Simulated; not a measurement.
# SiO2: tests of the settings

The task, for SiO2: relax the cell with several choices of dispersion correction.

Program: an electronic-structure code. Level of theory: DFT PBE, scalar-relativistic, plane waves, PAW for the base; runs at other levels say so in their headings and inputs. These are calculated values, not measurements.

1 further run of the same task is left out (set aside as unsound or not needed).

**1. The structure to begin with**

It takes space group R32 (No. 155, trigonal). The conventional cell has a = 7.951 Å, b = 7.951 Å, c = 7.850 Å, α = 90.00°, β = 90.00°, γ = 120.00°. Si (site symmetry 2) has 4 O at 1.61 to 1.62 Å as nearest neighbours. O (site symmetry 2) has 2 Si at 1.62 Å as nearest neighbours. O (site symmetry 2) is surrounded by 2 Si at 1.61 Å.

Structure file:

```xyz
9
Lattice="3.9756 2.2953 2.6165 -3.9756 2.2953 2.6165 0.0000 -4.5906 2.6165" Properties=species:S:1:pos:R:3 pbc="T T T"
Si    1.7148    0.0000    3.9248
Si   -0.8574    1.4851    3.9248
Si   -0.8574   -1.4851    3.9248
O    -1.5148    0.0000    3.9248
O     0.7574   -1.3118    3.9248
O     0.7574    1.3118    3.9248
O    -1.3259   -2.2940    2.6165
O     2.6496   -0.0013    2.6165
O    -1.3237    2.2953    2.6165
```

The structure comes from the Materials Project (structure only); it is used as listed.

**2. The base run, which the others are set against**

Contents of input.yaml:

```yaml
crystal:
  lattice:
    - [3.9755720963, 2.29529762, 2.6165425814]
    - [-3.9755720963, 2.29529762, 2.6165425814]
    - [0.0, -4.59059524, 2.6165425814]
  atoms:
    - { symbol: Si, position: [0.71567092, 0.28432908, 0.5] }
    - { symbol: Si, position: [0.5, 0.71567092, 0.28432908] }
    - { symbol: Si, position: [0.28432908, 0.5, 0.71567092] }
    - { symbol: O, position: [0.30948823, 0.69051177, 0.5] }
    - { symbol: O, position: [0.5, 0.30948823, 0.69051177] }
    - { symbol: O, position: [0.69051177, 0.5, 0.30948823] }
    - { symbol: O, position: [0.0, 0.33351834, 0.66648167] }
    - { symbol: O, position: [0.66648167, 0.0, 0.33351834] }
    - { symbol: O, position: [0.33351834, 0.66648167, 0.0] }
basis:
  ecutwfc: 420
kpoints:
  mp_grid: { grid: [6, 6, 6] }
hamiltonian:
  xc: pbe
scf:
  occupations: { method: gaussian, width: 0.02 }
output:
  forces: true
  stress: true
  eigenvalues: true
  populations: true
  write_density: true
  write_potential: true
  elf: true
  volumetric_format: npy
```


**3. Relaxing with dispersion correction D3(BJ)**

Changes to input.yaml since step 2:

```diff
@@ -12,5 +12,5 @@
     - { symbol: O, position: [0.69051177, 0.5, 0.30948823] }
-    - { symbol: O, position: [0.0, 0.33351834, 0.66648167] }
-    - { symbol: O, position: [0.66648167, 0.0, 0.33351834] }
-    - { symbol: O, position: [0.33351834, 0.66648167, 0.0] }
+    - { symbol: O, position: [0.0, 0.333518335, 0.666481665] }
+    - { symbol: O, position: [0.666481665, 0.0, 0.333518335] }
+    - { symbol: O, position: [0.333518335, 0.666481665, 0.0] }
 basis:
@@ -21,2 +21,3 @@
   xc: pbe
+  dispersion: d3bj
 scf:
@@ -27,6 +28,6 @@
   eigenvalues: true
-  populations: true
-  write_density: true
-  write_potential: true
-  elf: true
-  volumetric_format: npy
+relax:
+  adjacent_minimum: "off"
+  f_tol: 0.01
+  max_steps: 60
+  cell: { stress_tol: 0.05 }
```

Run with:

```bash
dft run input.yaml --threads 2 --pin off --max-ram 5120MiB --backend cpu --events-out ev --progress --plain --runs-dir out
```

Standard output:

```text
Warning: RAYON_NUM_THREADS=2 ignored (pool sized by the plan → 2); use --threads N
Engine: dft, x86_64-unknown-linux-gnu
Pseudopotentials: kind: paw
Pseudopotential: Si, paw, valence charge 4, recommended cutoff 420 eV (normal), Si.paw
Pseudopotential: O, paw, valence charge 6, recommended cutoff 420 eV (normal), O.paw
Functional definition: PBE
  parameter kappa = 0.804
  parameter beta = 0.06672455060314922
  exchange = pbe_x(kappa = kappa, mu = beta*pi^2/3)
  correlation = pbe_c(beta = beta)
Crystal: 9 atoms, lattice volume = 143.258 Å³
Basis set: ecut = 420 eV, 2799 PW (Γ), exchange–correlation on 72×72×72 points (8 copies of the dense FFT grid, shifted against one another)
Bands: 33, of which v1, the nominal top of the filled ones, is band 24 counted from 1 (23 counted from 0)
Symmetry: 6 space group operations
Space group: R32 (ITA 155), of the structure as read, at distance tolerance 5.2e-5 Å
k-points: 32 of 216 (time reversal used)
Non-local potential: Si, projectors of the file, l = 0: 2, l = 1: 2, l = 2: 2
Non-local potential: O, projectors of the file, l = 0: 2, l = 1: 2, l = 2: 1
PAW form: soft (Blöchl's): semilocal exchange-correlation on the pseudo side does not see the compensation charge
PAW one-centre angular grid: Si, 110 points (default); XC on 64 Gauss nodes
PAW one-centre angular grid: O, 110 points (default); XC on 64 Gauss nodes
Initial density: superposition of atomic densities (neutral atoms: chi_scale 0, normalization atom), corrected by the library's trained network
Initial wavefunctions: pseudopotential atomic-orbital guess
Functional: x = pbe(κ = 0.804, μ = 0.2195149727645171), c = pbe(β = 0.06672455060314922)
SCF iter   1: F=—  HF=-5322.992160 eV  |F-HF|=—  |Δ(HF+E_count)|=         —  Δρ=2.13e-3  dr2=5.25e-3  ethr=1.77e-3  ⟨swp⟩=8.0  Hψ=5832  notcnv=0  defer=3
preconditioner: auto → Resta (q_TF=auto, 2.274 Å⁻¹)  ε∞=2.7  [insulator: Δε(μ)=5.679 eV  Ē_g=16.591 eV  σ=0.020 eV  W_gap=1.00  n_scr=24 (ndim 8)  ℏωp=21.5 eV  f_vac=0.297  D(μ)=0.00/eV (n_scr^D=0)  ε∞_Penn≈2.7]
SCF iter   2: F=—  HF=-5322.992538 eV  |F-HF|=—  |Δ(HF+E_count)|=   3.78e-4  Δρ=8.49e-4  dr2=7.83e-4  ethr=1.09e-5  ⟨swp⟩=2.9  Hψ=2115  notcnv=0  defer=93
SCF iter   3: F=—  HF=-5322.992974 eV  |F-HF|=—  |Δ(HF+E_count)|=   4.36e-4  Δρ=3.36e-4  dr2=1.86e-4  ethr=1.63e-6  ⟨swp⟩=2.0  Hψ=1717  notcnv=0  defer=93
SCF iter   4: F=—  HF=-5322.993076 eV  |F-HF|=—  |Δ(HF+E_count)|=   1.02e-4  Δρ=8.38e-5  dr2=1.32e-5  ethr=3.89e-7  ⟨swp⟩=2.0  Hψ=1578  notcnv=0  defer=93
SCF iter   5: F=—  HF=-5322.992744 eV  |F-HF|=—  |Δ(HF+E_count)|=   3.31e-4  Δρ=5.27e-5  dr2=2.97e-6  ethr=2.74e-8  ⟨swp⟩=2.0  Hψ=1539  notcnv=0  defer=93
SCF iter   6: F=—  HF=-5322.992743 eV  |F-HF|=—  |Δ(HF+E_count)|=   1.02e-6  Δρ=1.23e-5  dr2=2.19e-7  ethr=6.18e-9  ⟨swp⟩=2.0  Hψ=1580  notcnv=0  defer=93
SCF iter   7: F=-5322.992743 eV  HF=-5322.992743 eV  |F-HF|=1.26e-8  |Δ(HF+E_count)|=   1.11e-7  Δρ=2.44e-6  dr2=1.24e-8  ethr=2.08e-10  ⟨swp⟩=10.9  Hψ=5045  notcnv=0
SCF 1 converged in 7 iterations: F = -5322.992743 eV  dr2 = 1.24e-8
relax step   1: F+E_penalty+E_count = -5322.99274314 eV  Δ(F+E_penalty+E_count) = +0.000e0 eV  max|allowed force component| = 4.248e-1 eV/Å  Δτ_max = 0.0000 Å  P = +2.899 GPa  Ω = 143.258 Å³  (7 SCF iters, dr2 threshold 1.00e-7 eV, accepted)
Crystal: 9 atoms, lattice volume = 144.231 Å³
Initial density: handed on by an earlier stage of this run
Initial wavefunctions: those handed on with the density
iter 1 solved again at ethr=9.50e-6 eV; its pass at ethr=3.10e-3 eV (dr2=4.56e-3 eV) is discarded
SCF iter   1: F=—  HF=-5323.010611 eV  |F-HF|=—  |Δ(HF+E_count)|=         —  Δρ=1.77e-3  dr2=4.07e-3  ethr=9.50e-6  ⟨swp⟩=2.4  Hψ=4447  notcnv=0  defer=1
preconditioner: auto → Resta (q_TF=auto, 2.271 Å⁻¹)  ε∞=2.7  [insulator: Δε(μ)=5.650 eV  Ē_g=16.525 eV  σ=0.020 eV  W_gap=1.00  n_scr=24 (ndim 8)  ℏωp=21.4 eV  f_vac=0.294  D(μ)=0.00/eV (n_scr^D=0)  ε∞_Penn≈2.7]
SCF iter   2: F=—  HF=-5323.009294 eV  |F-HF|=—  |Δ(HF+E_count)|=   1.32e-3  Δρ=5.34e-4  dr2=4.39e-4  ethr=8.47e-6  ⟨swp⟩=2.1  Hψ=1924  notcnv=0
SCF iter   3: F=—  HF=-5323.008807 eV  |F-HF|=—  |Δ(HF+E_count)|=   4.88e-4  Δρ=2.10e-4  dr2=1.00e-4  ethr=9.14e-7  ⟨swp⟩=2.5  Hψ=1713  notcnv=0
SCF iter   4: F=—  HF=-5323.008766 eV  |F-HF|=—  |Δ(HF+E_count)|=   4.01e-5  Δρ=4.29e-5  dr2=4.64e-6  ethr=2.08e-7  ⟨swp⟩=2.6  Hψ=1748  notcnv=0
SCF iter   5: F=-5323.008764 eV  HF=-5323.008764 eV  |F-HF|=4.38e-7  |Δ(HF+E_count)|=   2.34e-6  Δρ=1.82e-5  dr2=4.21e-7  ethr=1.87e-9  ⟨swp⟩=8.6  Hψ=5425  notcnv=0
SCF 2 converged in 5 iterations: F = -5323.008764 eV  dr2 = 4.21e-7
relax step   2: F+E_penalty+E_count = -5323.00876371 eV  Δ(F+E_penalty+E_count) = -1.602e-2 eV  max|allowed force component| = 2.829e-1 eV/Å  Δτ_max = 0.0033 Å  P = +1.572 GPa  Ω = 144.231 Å³  energy of the carried Pulay correction = -2.942e-3 eV  (5 SCF iters, dr2 threshold 9.00e-7 eV, accepted)
Crystal: 9 atoms, lattice volume = 145.229 Å³
Basis set: ecut = 420 eV, 2811 PW (Γ), exchange–correlation on 72×72×72 points (8 copies of the dense FFT grid, shifted against one another)
iter 1 solved again at ethr=1.64e-5 eV; its pass at ethr=3.10e-3 eV (dr2=7.87e-3 eV) is discarded
SCF iter   1: F=—  HF=-5323.020276 eV  |F-HF|=—  |Δ(HF+E_count)|=         —  Δρ=2.40e-3  dr2=7.35e-3  ethr=1.64e-5  ⟨swp⟩=3.5  Hψ=4819  notcnv=0  defer=1
preconditioner: auto → Resta (q_TF=auto, 2.269 Å⁻¹)  ε∞=2.7  [insulator: Δε(μ)=5.573 eV  Ē_g=16.424 eV  σ=0.020 eV  W_gap=1.00  n_scr=24 (ndim 8)  ℏωp=21.3 eV  f_vac=0.294  D(μ)=0.00/eV (n_scr^D=0)  ε∞_Penn≈2.7]
SCF iter   2: F=—  HF=-5323.017821 eV  |F-HF|=—  |Δ(HF+E_count)|=   2.45e-3  Δρ=7.37e-4  dr2=9.20e-4  ethr=1.53e-5  ⟨swp⟩=2.4  Hψ=1938  notcnv=0
SCF iter   3: F=—  HF=-5323.017496 eV  |F-HF|=—  |Δ(HF+E_count)|=   3.25e-4  Δρ=2.66e-4  dr2=1.54e-4  ethr=1.92e-6  ⟨swp⟩=3.0  Hψ=1773  notcnv=0
SCF iter   4: F=—  HF=-5323.017082 eV  |F-HF|=—  |Δ(HF+E_count)|=   4.14e-4  Δρ=6.41e-5  dr2=9.23e-6  ethr=3.20e-7  ⟨swp⟩=2.2  Hψ=1592  notcnv=0
SCF iter   5: F=-5323.017077 eV  HF=-5323.017078 eV  |F-HF|=3.32e-7  |Δ(HF+E_count)|=   4.54e-6  Δρ=1.22e-5  dr2=2.81e-7  ethr=1.87e-9  ⟨swp⟩=7.2  Hψ=6026  notcnv=0
SCF 3 converged in 5 iterations: F = -5323.017077 eV  dr2 = 2.81e-7
relax step   3: F+E_penalty+E_count = -5323.01707743 eV  Δ(F+E_penalty+E_count) = -8.314e-3 eV  max|allowed force component| = 7.660e-2 eV/Å  Δτ_max = 0.0082 Å  P = -0.103 GPa  Ω = 145.229 Å³  energy of the carried Pulay correction = -5.938e-3 eV  (5 SCF iters, dr2 threshold 9.00e-7 eV, accepted)
[... 10 lines left out ...]
relax step   4: F+E_penalty+E_count = -5323.02187627 eV  Δ(F+E_penalty+E_count) = -4.799e-3 eV  max|allowed force component| = 7.796e-2 eV/Å  Δτ_max = 0.0137 Å  P = +0.039 GPa  Ω = 144.282 Å³  energy of the carried Pulay correction = -3.094e-3 eV  (6 SCF iters, dr2 threshold 3.67e-7 eV, accepted)
[... 9 lines left out ...]
relax step   5: F+E_penalty+E_count = -5323.02227008 eV  Δ(F+E_penalty+E_count) = -3.938e-4 eV  max|allowed force component| = 1.197e-2 eV/Å  Δτ_max = 0.0026 Å  P = -0.001 GPa  Ω = 144.216 Å³  energy of the carried Pulay correction = -2.896e-3 eV  (4 SCF iters, dr2 threshold 3.80e-7 eV, accepted)
[... 8 lines left out ...]
relax step   6: F+E_penalty+E_count = -5323.02219998 eV  Δ(F+E_penalty+E_count) = +7.010e-5 eV  max|allowed force component| = 3.783e-4 eV/Å  Δτ_max = 0.0005 Å  P = +0.000 GPa  Ω = 144.241 Å³  energy of the carried Pulay correction = -2.971e-3 eV  (4 SCF iters, dr2 threshold 8.96e-9 eV, accepted)
[... 10 lines left out ...]
relax step   7: F+E_penalty+E_count = -5323.02541878 eV  Δ(F+E_penalty+E_count) = -3.219e-3 eV  max|allowed force component| = 4.978e-4 eV/Å  Δτ_max = 0.0000 Å  P = +0.042 GPa  Ω = 144.241 Å³  stress off target by 7.10e-2 GPa  SCF on the basis re-selected at this cell (its energy is not comparable with the rows above)  (6 SCF iters)
[... 10 lines left out ...]
relax step   8: F+E_penalty+E_count = -5323.02525359 eV  Δ(F+E_penalty+E_count) = +1.652e-4 eV  max|allowed force component| = 3.743e-4 eV/Å  Δτ_max = 0.0004 Å  P = +0.001 GPa  Ω = 144.299 Å³  energy of the carried Pulay correction = -1.752e-4 eV  (5 SCF iters, dr2 threshold 1.26e-8 eV, accepted)
iter 1 solved again at ethr=4.16e-7 eV; its pass at ethr=3.10e-3 eV (dr2=2.00e-4 eV) is discarded
SCF iter   1: F=—  HF=-5323.025770 eV  |F-HF|=—  |Δ(HF+E_count)|=         —  Δρ=4.51e-6  dr2=1.17e-8  ethr=4.16e-7  ⟨swp⟩=3.6  Hψ=8655  notcnv=0
eigensolver tolerance schedule: the retry pair's looser diagonalisation over-reported the residual by 17140.21 of it (diagonalisation noise at an unbounded share of the residual, at the tolerance the schedule requests for it); recorded, not acted on — ethr = c·dr2/N_el stays at c = 1.0e-1
preconditioner: auto → Resta (q_TF=auto, 2.271 Å⁻¹)  ε∞=2.7  [insulator: Δε(μ)=5.582 eV  Ē_g=16.455 eV  σ=0.020 eV  W_gap=1.00  n_scr=24 (ndim 8)  ℏωp=21.4 eV  f_vac=0.289  D(μ)=0.00/eV (n_scr^D=0)  ε∞_Penn≈2.7]
SCF iter   2: F=—  HF=-5323.025436 eV  |F-HF|=—  |Δ(HF+E_count)|=   3.35e-4  Δρ=3.29e-6  dr2=6.36e-9  ethr=2.43e-11  ⟨swp⟩=4.0  Hψ=2842  notcnv=0
SCF iter   3: F=—  HF=-5323.025436 eV  |F-HF|=—  |Δ(HF+E_count)|=  4.17e-10  Δρ=1.77e-6  dr2=1.27e-9  ethr=1.33e-11  ⟨swp⟩=2.3  Hψ=1649  notcnv=0
SCF iter   4: F=-5323.025436 eV  HF=-5323.025436 eV  |F-HF|=4.09e-11  |Δ(HF+E_count)|=  7.01e-10  Δρ=2.39e-7  dr2=8.59e-11  ethr=1.00e-12  ⟨swp⟩=4.3  Hψ=4777  notcnv=0
SCF 9 converged in 4 iterations: F = -5323.025436 eV  dr2 = 8.59e-11
relax step   9: F+E_penalty+E_count = -5323.02543562 eV  Δ(F+E_penalty+E_count) = -1.820e-4 eV  max|allowed force component| = 3.732e-4 eV/Å  Δτ_max = 0.0000 Å  P = +0.002 GPa  Ω = 144.299 Å³  stress off target by 4.59e-3 GPa  SCF on the basis re-selected at this cell (its energy is not comparable with the rows above)  (4 SCF iters)
basis re-selected at this cell: Δ(F+E_penalty+E_count) = -1.820e-4 eV, ΔP = +0.001 GPa vs the last step (what re-selecting the basis moved, of the pressure what is left beyond the Pulay correction that the steps carried, after the strain that the cell walked since its last selection, with what the two solves' SCF thresholds leave and, on support functions, any second-order correction that the steps lacked; it is no measure of the basis error at this ecutwfc). This SCF's stress stands 4.59e-3 GPa from its target on what of the cell is left free (relax.cell.stress_tol is 5.00e-2 GPa) and its largest allowed force component is 3.73e-4 eV/Å (relax.f_tol is 1.00e-2 eV/Å): within both
SCF converged after 4 iterations
Free energy (F): -5323.025436 eV
Harris-Foulkes:  -5323.025436 eV  (|F-HF|=4.09e-11)
Internal energy: -5323.025436 eV  (E = F + TS)
E sigma→0 (E₀):  -5323.025436 eV
Fermi energy:    3.111974 eV
--- Per-component energies (eV) ---
  E_band       = -308.144945
  E_kinetic    = 1204.713642
  E_local      = -3806.916130  (includes V_loc(G=0)·N_el)
  E_nonlocal   = 359.850289
  E_hartree    = 1436.874602
  E_xc         = -612.317479
  E_vxc        = -710.632750  (∫ρ·V_xc dr)
  E_paw        = -2492.964173  (= ΣΔE_a)
  E_vpaw       = -228.925018  (= ΣTr[D̂ρ^β])
  E_aug_tail   = 0.015463  (compensation charges beyond the density's cutoff)
  E_ewald      = -1411.310037
  E_disp       = -0.971612  (pairwise vdW)
  E_smearing   = -0.000000  (= −TS)
  E_closure    = -0.000000  (closes the sum)
  Σ components = -5323.025436   (vs F -5323.025436, Δ=0.00e0)
--- Forces (eV/Å), atoms counted from 1 ---
  atom   1  Si     0.00005201    -0.00000000     0.00000000
  atom   2  Si    -0.00002601     0.00004505    -0.00000000
  atom   3  Si    -0.00002601    -0.00004505     0.00000000
  atom   4  O     -0.00019424     0.00000000     0.00000000
  atom   5  O      0.00009712    -0.00016821    -0.00000000
  atom   6  O      0.00009712     0.00016821    -0.00000000
  atom   7  O     -0.00018662     0.00032323     0.00000000
  atom   8  O     -0.00018662    -0.00032323     0.00000000
  atom   9  O      0.00037324    -0.00000000    -0.00000000
  max |Σ_I F_I| component: 7.53e-17 eV/Å
--- Stress (GPa, compression-positive) ---
        0.001422      -0.000000      -0.000000
       -0.000000       0.001422       0.000000
       -0.000000       0.000000       0.004591
  P = ⅓ Tr σ = 0.0025 GPa (0.025 kbar)
--- Band table (eV; the first three rows and the last of 32) ---
  k-point 0: bands = ["-18.9564", "-17.4371", "-17.4371", "-16.9980", "-16.8608", "-16.8608", "-7.8957", "-7.8957", "-5.2725", "-4.5235", "-4.5235", "-4.1546", "-3.4070", "-2.2554", "-2.2554", "-1.4471", "-1.3860", "-1.3860", "-1.3526", "-0.5808", "-0.5808", "-0.0452", "-0.0452", "0.3208", "5.9032", "9.4716", "9.5117", "9.6266", "9.6266", "10.4579", "10.4579", "11.1892", "11.3829"]
  k-point 1: bands = ["-18.9097", "-17.6587", "-17.2863", "-16.9874", "-16.8910", "-16.8317", "-8.1646", "-7.4846", "-5.2675", "-4.6227", "-4.4803", "-4.1967", "-3.3918", "-2.2947", "-2.1799", "-1.6065", "-1.3986", "-1.3762", "-1.2891", "-0.6204", "-0.5620", "-0.2284", "0.0734", "0.2533", "6.1665", "9.2033", "9.4591", "9.7052", "9.8798", "10.4064", "10.6745", "11.1640", "11.3584"]
  k-point 2: bands = ["-18.7938", "-17.9002", "-17.2109", "-16.9541", "-16.9064", "-16.8280", "-8.3076", "-7.0008", "-5.2865", "-4.7734", "-4.4643", "-4.2888", "-3.3652", "-2.3242", "-2.0808", "-1.8640", "-1.3593", "-1.3242", "-1.2735", "-0.6681", "-0.5919", "-0.4356", "0.0632", "0.2239", "6.8412", "8.7058", "9.1334", "9.8519", "10.2394", "10.5918", "11.0934", "11.3040", "11.4986"]
  k-point 31: bands = ["-18.0919", "-18.0287", "-18.0287", "-16.9400", "-16.8450", "-16.8450", "-7.0717", "-6.3183", "-6.3183", "-5.1365", "-4.4590", "-4.4590", "-3.3541", "-2.4817", "-1.9885", "-1.9885", "-1.7231", "-0.8298", "-0.8298", "-0.7320", "-0.7320", "-0.6945", "-0.4784", "-0.4784", "9.0441", "9.4048", "9.6195", "9.6195", "10.4612", "10.4612", "11.0010", "11.1453", "12.2007"]
--- Relaxed structure (7 steps of the walk, 7 accepted, 2 SCFs on fresh bases) ---
  F+E_penalty+E_count = -5323.02543562 eV   max|allowed force component| = 3.732e-4 eV/Å   (the final SCF, on the basis selected at the relaxed cell)
  cell:  # Å, volume = 144.2985 Å³
    - [3.976772634677864, 2.2959907511372024, 2.633963722055578]
    - [-3.976772634677864, 2.2959907511372024, 2.633963722055578]
    - [1.0260402104495623e-19, -4.591981502274405, 2.633963722055578]
  atoms:
    - { symbol: Si, position: [0.7161300129584091, 0.28386998704159117, 0.5000000000000001] }
    - { symbol: Si, position: [0.5000000000000001, 0.7161300129584092, 0.28386998704159105] }
    - { symbol: Si, position: [0.2838699870415911, 0.5000000000000001, 0.7161300129584092] }
    - { symbol: O, position: [0.30695940965805985, 0.6930405903419403, 0.5000000000000002] }
    - { symbol: O, position: [0.5000000000000001, 0.30695940965805985, 0.6930405903419404] }
    - { symbol: O, position: [0.6930405903419403, 0.5, 0.3069594096580597] }
    - { symbol: O, position: [1.1102230246251565e-16, 0.3305202614378656, 0.6694797385621345] }
    - { symbol: O, position: [0.6694797385621344, 1.1102230246251565e-16, 0.33052026143786556] }
    - { symbol: O, position: [0.3305202614378656, 0.6694797385621345, 0.0] }
```

Run time: 50 s. Hardware: 2 threads of Intel Xeon Platinum 8488C (Sapphire Rapids), shared host; peak memory 0.49 GiB.

Step by step:

```csv
step,E - E(step 1) (eV/cell),largest force component (eV/Å),pressure (GPa),volume (Å³)
1,0.0000,0.4248,2.90,143.26
2,-0.0160,0.2829,1.57,144.23
3,-0.0243,0.0766,-0.10,145.23
4,-0.0291,0.0780,0.04,144.28
5,-0.0295,0.0120,0.00,144.22
6,-0.0295,0.0004,0.00,144.24
7,-0.0327,0.0005,0.04,144.24
8,-0.0325,0.0004,0.00,144.30
9,-0.0327,0.0004,0.00,144.30
```

Step 1 is the start. Steps 7, 9 each repeat the geometry before them on a plane-wave basis chosen anew, so the energy can jump there without any move.

Lengths and angles in the start's conventional setting:

|  | before | after | change |
| --- | --- | --- | --- |
| a (Å) | 7.951 | 7.954 | 0.0 % |
| b (Å) | 7.951 | 7.954 | 0.0 % |
| c (Å) | 7.850 | 7.902 | +0.7 % |
| volume (Å³/atom) | 15.92 | 16.03 | +0.7 % |
| shortest distance (Å) | 1.608 | 1.620 | +0.8 % |
| space group (0.01 Å) | R32 | R32 | same |

Forces and stress were held to the start's 6 operations: a distortion of lower symmetry was not tested.

Result: -591.4473 eV/atom at zero smearing, volume 16.03 Å³/atom and a gap of 5.58 eV on the mesh.

(Part 1 of 4 ends here.)
